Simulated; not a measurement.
# BH4NOSe: single points with varied inputs, part 2 of 2

Gaussian basis; the settings change from run to run.

### Step 6. SVWN5/def2-SVP

This run has atoms shaken by 0.15 Å.

The input, in.yaml:

```yaml
crystal:
  periodic: [false, false, false]
  atoms:
    - {symbol: N, position_ang: [-0.378998, 0.947123, 0.079068]}
    - {symbol: B, position_ang: [0.631072, -0.049964, 0.184748]}
    - {symbol: O, position_ang: [1.948169, -0.261863, -0.243470]}
    - {symbol: Se, position_ang: [-0.360377, -2.047237, -0.006824]}
    - {symbol: H, position_ang: [0.042949, 2.017343, -0.004162]}
    - {symbol: H, position_ang: [-1.541646, 0.917062, 0.233246]}
    - {symbol: H, position_ang: [2.180029, 0.466202, -0.306051]}
    - {symbol: H, position_ang: [-1.729195, -1.584411, 0.116573]}
basis:
  gaussian: {orbitals: def2-SVP}
hamiltonian: {xc: {name: SVWN5}}
```

Command:

```
> dft run in.yaml --threads 2 --pin off --events-out ev --progress --plain --max-ram 4352MiB
```

The program printed:

```text
Functional definition: SVWN5
  name "SVWN5"
  cite "Dirac, Proc. Camb. Phil. Soc. 26, 376 (1930) doi:10.1017/S0305004100016108"
  cite "Slater, Phys. Rev. 81, 385 (1951) doi:10.1103/PhysRev.81.385"
  cite "Vosko, Wilk & Nusair, Can. J. Phys. 58, 1200 (1980) doi:10.1139/p80-159"
  exchange = slater_x
  correlation = vwn5_c
1047 factors; their error is unknown
mean field evaluation 1: about -69478.5812 eV, gradient 7.5e1 eV
mean field evaluation 2: about -69449.5865 eV, gradient 1.3e2 eV
mean field evaluation 4: about -69489.0055 eV, gradient 5.5e0 eV
mean field evaluation 8: about -69489.0911 eV, gradient 1.9e-1 eV
mean field evaluation 16: about -69488.9721 eV, gradient 2.2e-4 eV
mean field -69488.97211979 eV, -2553.6726240854 hartree, gradient 6.5e-5 eV, S^2 0.000000; 0 other end points of the search recorded, 0 dependent functions left out
reference -69488.97214768 eV, -2553.6726251102 hartree; 29, 29 occupied and 65, 65 virtual orbitals, 1047 factors
Total energy: -69488.97214768 eV, -2553.6726251102 hartree
```

It took 0.4 s on 2 threads of INTEL XEON PLATINUM 8581C at 2.30GHz, shared host.

### Step 7. RPBE/ANO-RCC-VTZP

The input, in.yaml:

```yaml
crystal:
  periodic: [false, false, false]
  atoms:
    - {symbol: N, position_ang: [-0.409509, 0.897716, 0.044725]}
    - {symbol: B, position_ang: [0.358981, -0.275079, -0.032935]}
    - {symbol: O, position_ang: [1.723570, -0.293516, -0.099006]}
    - {symbol: Se, position_ang: [-0.454654, -2.074353, -0.056574]}
    - {symbol: H, position_ang: [-0.009537, 1.820335, 0.057322]}
    - {symbol: H, position_ang: [-1.411241, 0.893308, 0.092859]}
    - {symbol: H, position_ang: [2.134850, 0.573193, -0.088257]}
    - {symbol: H, position_ang: [-1.840260, -1.598605, 0.026066]}
basis:
  gaussian: {orbitals: ANO-RCC-VTZP}
hamiltonian: {xc: {name: RPBE}}
```

Same command.

The program printed:

```text
Functional definition: RPBE
  name "RPBE"
  cite "Hammer, Hansen & Nørskov, Phys. Rev. B 59, 7413 (1999) doi:10.1103/PhysRevB.59.7413"
  cite "Perdew, Burke & Ernzerhof, Phys. Rev. Lett. 77, 3865 (1996) doi:10.1103/PhysRevLett.77.3865"
  parameter kappa = 0.804
  parameter beta = 0.06672455060314922
  exchange = rpbe_x(kappa = kappa, mu = beta*pi^2/3)
  correlation = pbe_c(beta = beta)
1375 factors; their error is unknown
mean field evaluation 1: about -70392.0553 eV, gradient 8.4e1 eV
mean field evaluation 2: about -70307.6700 eV, gradient 1.8e2 eV
mean field evaluation 4: about -70403.7813 eV, gradient 2.0e1 eV
mean field evaluation 8: about -70404.7566 eV, gradient 3.4e-1 eV
mean field evaluation 16: about -70404.7146 eV, gradient 2.2e-4 eV
mean field -70404.71461701 eV, -2587.3255401457 hartree, gradient 5.4e-5 eV, S^2 0.000000; 0 other end points of the search recorded, 0 dependent functions left out
reference -70404.71467492 eV, -2587.3255422738 hartree; 29, 29 occupied and 160, 160 virtual orbitals, 1375 factors
Total energy: -70404.71467492 eV, -2587.3255422738 hartree
Relativity: scalar
```

It took 2.9 s on 2 threads of INTEL XEON PLATINUM 8581C at 2.30GHz, shared host; peak memory 0.3 GiB.

### Step 8. SVWN5/aug-cc-pVTZ

Set apart from the defaults: multiplicity 3, a grid of angular degree 23.

in.yaml: that of step 7 with these lines changed.

```diff
@@ -12,3 +12,5 @@
 basis:
-  gaussian: {orbitals: ANO-RCC-VTZP}
-hamiltonian: {xc: {name: RPBE}}
+  gaussian: {orbitals: aug-cc-pVTZ, final_grid: {core_spheres: 8, valence_spheres: 7, degree: 23}}
+magnetization: {spin_polarized: true, initial_magnetization: 2}
+hamiltonian: {xc: {name: SVWN5}}
+output: {forces: true}
```

The command is unchanged.

The program printed:

```text
Functional definition: SVWN5
  name "SVWN5"
  cite "Dirac, Proc. Camb. Phil. Soc. 26, 376 (1930) doi:10.1017/S0305004100016108"
  cite "Slater, Phys. Rev. 81, 385 (1951) doi:10.1103/PhysRev.81.385"
  cite "Vosko, Wilk & Nusair, Can. J. Phys. 58, 1200 (1980) doi:10.1139/p80-159"
  exchange = slater_x
  correlation = vwn5_c
1350 factors; their error is unknown
mean field evaluation 1: about -69479.8343 eV, gradient 7.3e1 eV
mean field evaluation 2: about -69191.0419 eV, gradient 1.9e2 eV
mean field evaluation 4: about -69482.0913 eV, gradient 5.8e1 eV
mean field evaluation 8: about -69502.4033 eV, gradient 2.1e0 eV
mean field evaluation 16: about -69502.4033 eV, gradient 1.3e-2 eV
mean field evaluation 32: about -69500.0719 eV, gradient 8.3e0 eV
mean field evaluation 64: about -69502.3548 eV, gradient 2.2e0 eV
mean field -69502.40333472 eV, -2554.1662121298 hartree, gradient 3.2e-5 eV, S^2 2.002123; 6 other end points of the search recorded, 0 dependent functions left out
the calculation of the forces begins
reference -69502.40337864 eV, -2554.1662137439 hartree; 30, 28 occupied and 259, 261 virtual orbitals, 1350 factors
Total energy: -69502.40337864 eV, -2554.1662137439 hartree
Atom 0 at    -0.409509     0.897716     0.044725 Å, force     0.561303    -1.059752    -0.063945 eV/Å
Atom 1 at     0.358981    -0.275079    -0.032935 Å, force     1.050254     0.647950    -0.027635 eV/Å
Atom 2 at     1.723570    -0.293516    -0.099006 Å, force    -1.168714    -1.387821     0.007406 eV/Å
Atom 3 at    -0.454654    -2.074353    -0.056574 Å, force     3.065218    -1.103190    -0.184668 eV/Å
Atom 4 at    -0.009537     1.820335     0.057322 Å, force     0.427916     0.621932     0.001155 eV/Å
Atom 5 at    -1.411241     0.893308     0.092859 Å, force    -1.401430    -0.256526     0.058253 eV/Å
Atom 6 at     2.134850     0.573193    -0.088257 Å, force     0.510209     1.112872     0.014454 eV/Å
Atom 7 at    -1.840260    -1.598605     0.026066 Å, force    -3.044756     1.424535     0.194980 eV/Å
Dipole moment:     0.143606     0.238759     0.001507 e Å
```

Run time: 9 s. Hardware: 2 threads of INTEL XEON PLATINUM 8581C at 2.30GHz, shared host; peak memory 0.79 GiB.

Largest force 3.367 eV/Å, dipole 1.34 D, ⟨S²⟩ 2.002.

### Step 9. PBE/aug-cc-pVTZ

This run has charge +1, multiplicity 2, D3(BJ) with three-body dispersion.

in.yaml: that of step 8 with these lines changed.

```diff
@@ -12,5 +12,5 @@
 basis:
-  gaussian: {orbitals: aug-cc-pVTZ, final_grid: {core_spheres: 8, valence_spheres: 7, degree: 23}}
-magnetization: {spin_polarized: true, initial_magnetization: 2}
-hamiltonian: {xc: {name: SVWN5}}
-output: {forces: true}
+  gaussian: {orbitals: aug-cc-pVTZ}
+total_charge: 1
+magnetization: {spin_polarized: true, initial_magnetization: 1}
+hamiltonian: {xc: {name: PBE}, dispersion: d3bjatm}
```

Launched as before.

The program printed:

```text
Functional definition: PBE
  name "PBE"
  cite "Perdew, Burke & Ernzerhof, Phys. Rev. Lett. 77, 3865 (1996) doi:10.1103/PhysRevLett.77.3865"
  parent pbe
  parameter kappa = 0.804
  parameter beta = 0.06672455060314922
  exchange = pbe_x(kappa = kappa, mu = beta*pi^2/3)
  correlation = pbe_c(beta = beta)
1350 factors; their error is unknown
mean field evaluation 1: about -69579.5098 eV, gradient 9.0e1 eV
mean field evaluation 2: about -69269.5235 eV, gradient 2.0e2 eV
mean field evaluation 4: about -69595.7156 eV, gradient 5.4e1 eV
mean field evaluation 8: about -69610.6447 eV, gradient 2.2e0 eV
mean field evaluation 16: about -69610.6500 eV, gradient 1.6e-2 eV
mean field evaluation 32: about -69609.0725 eV, gradient 2.6e0 eV
mean field -69610.65002507 eV, -2558.1442046281 hartree, gradient 2.5e-5 eV, S^2 0.754742; 2 other end points of the search recorded, 0 dependent functions left out
reference -69610.65007006 eV, -2558.1442062816 hartree; 29, 28 occupied and 260, 261 virtual orbitals, 1350 factors
Total energy: -69610.80139611 eV, -2558.1497674113 hartree
```

It took 8 s on 2 threads of INTEL XEON PLATINUM 8581C at 2.30GHz, shared host; peak memory 0.6 GiB.

⟨S²⟩ 0.755.

### Step 10. B2PLYP/def2-mTZVP

Options: multiplicity 3, relativity set to none, the search for lower states set to off.

in.yaml: that of step 9 with these lines changed.

```diff
@@ -12,5 +12,5 @@
 basis:
-  gaussian: {orbitals: aug-cc-pVTZ}
-total_charge: 1
-magnetization: {spin_polarized: true, initial_magnetization: 1}
-hamiltonian: {xc: {name: PBE}, dispersion: d3bjatm}
+  gaussian: {orbitals: def2-mTZVP}
+magnetization: {spin_polarized: true, initial_magnetization: 2}
+hamiltonian: {xc: {name: B2PLYP}, pseudopotentials: {relativity: none}}
+scf: {lower_state_search: off}
```

The command is unchanged.

The program printed:

```text
Functional definition: B2PLYP
  name "B2PLYP"
  cite "Grimme, J. Chem. Phys. 124, 034108 (2006) doi:10.1063/1.2148954"
  cite "Becke, Phys. Rev. A 38, 3098 (1988) doi:10.1103/PhysRevA.38.3098"
  cite "Lee, Yang & Parr, Phys. Rev. B 37, 785 (1988) doi:10.1103/PhysRevB.37.785"
  parameter a = 0.53
  parameter c = 0.27
  exchange = (1 - a)*b88_x + a*exact_x
  correlation = (1 - c)*lyp_c + c*(mp2_os + mp2_ss)
these checks for a lower state are left out or cut short: stability, starts, cluster_reference, orbital_swaps, neighbouring_geometries, increment
1014 factors; integrals over basis functions are off by at most 1.2e-3 eV
mean field evaluation 1: about -69597.0847 eV, gradient 4.7e1 eV
mean field evaluation 2: about -69597.1132 eV, gradient 4.7e1 eV
mean field evaluation 4: about -69605.3057 eV, gradient 1.2e1 eV
mean field evaluation 8: about -69606.7877 eV, gradient 7.9e-1 eV
mean field evaluation 16: about -69606.8343 eV, gradient 2.4e-2 eV
mean field evaluation 32: about -69606.8343 eV, gradient 6.2e-6 eV
mean field -69606.83433116 eV, -2558.0039804634 hartree, gradient 6.2e-6 eV, S^2 2.008087; 0 other end points of the search recorded, 0 dependent functions left out
12 core orbitals not correlated: weight in the atoms' cores, before any rotation towards them, 1.000 or more for the frozen orbitals, at most 0.000 for the correlated occupied ones
reference -69606.83448748 eV, -2558.0039862077 hartree; 18, 16 occupied and 80, 82 virtual orbitals, 1014 factors
second order -21.87021210 eV of doubles, -0.00000000 eV of singles
Total energy: -69612.73944474 eV, -2558.2209893848 hartree
Checks for a lower state left out: stability, starts, cluster_reference, orbital_swaps, neighbouring_geometries, increment
```

It took 2.2 s on 2 threads of INTEL XEON PLATINUM 8581C at 2.30GHz, shared host; peak memory 0.25 GiB.

⟨S²⟩ 2.008.

### Step 11. The runs in one table

```csv
level,charge,multiplicity,geometry,functions,energy (eV),time
B2PLYP/aug-pcseg-2,0,1,relaxed,289,-69620.313,11 s
wB97X-V/def2-mTZVPP,0,1,shaken,123,-69625.395,3.4 s
BLYP/def2-SVP,0,1,relaxed,94,-69619.663,0.6 s
B3LYP5/def2-TZVPP,0,1,relaxed,197,-69628.353,2.6 s
SVWN5/def2-SVP,0,1,shaken,94,-69488.972,0.4 s
RPBE/ANO-RCC-VTZP,0,1,relaxed,189,-70404.715,2.9 s
SVWN5/aug-cc-pVTZ,0,3,relaxed,289,-69502.403,9 s
PBE/aug-cc-pVTZ,1,2,relaxed,289,-69610.801,8 s
B2PLYP/def2-mTZVP,0,3,relaxed,110,-69612.739,2.2 s
```

### Step 12. What came out

The summary covers parts 1 to 2.

| quantity | value |
| --- | --- |
| runs | 9 |
| quickest | SVWN5/def2-SVP, 0.4 s |
| slowest | B2PLYP/aug-pcseg-2, 11 s |
| spread of total energies, same state and geometry | 785.1 eV |
| dipole, same state and geometry | 3.75 to 3.87 D |

Run time spans a factor of 28, from SVWN5/def2-SVP to B2PLYP/aug-pcseg-2. The jobs differ in tasks and options as well as level. The totals spread over 785 eV; they can't be compared across methods or bases. Some of these runs are scalar-relativistic and others not, which shifts the totals of all-electron atoms past neon by eV; core potentials, where a basis has them, take the core out of the total altogether. At the PBE0-D4/def2-TZVP geometry and in the same state, runs without warnings or point charges leave forces up to 0.76 eV/Å (BLYP/def2-SVP).

Hardware for the timed runs behind this: 2 threads of Intel Xeon Platinum 8581C. The machines were shared with other jobs. The program was a development build.
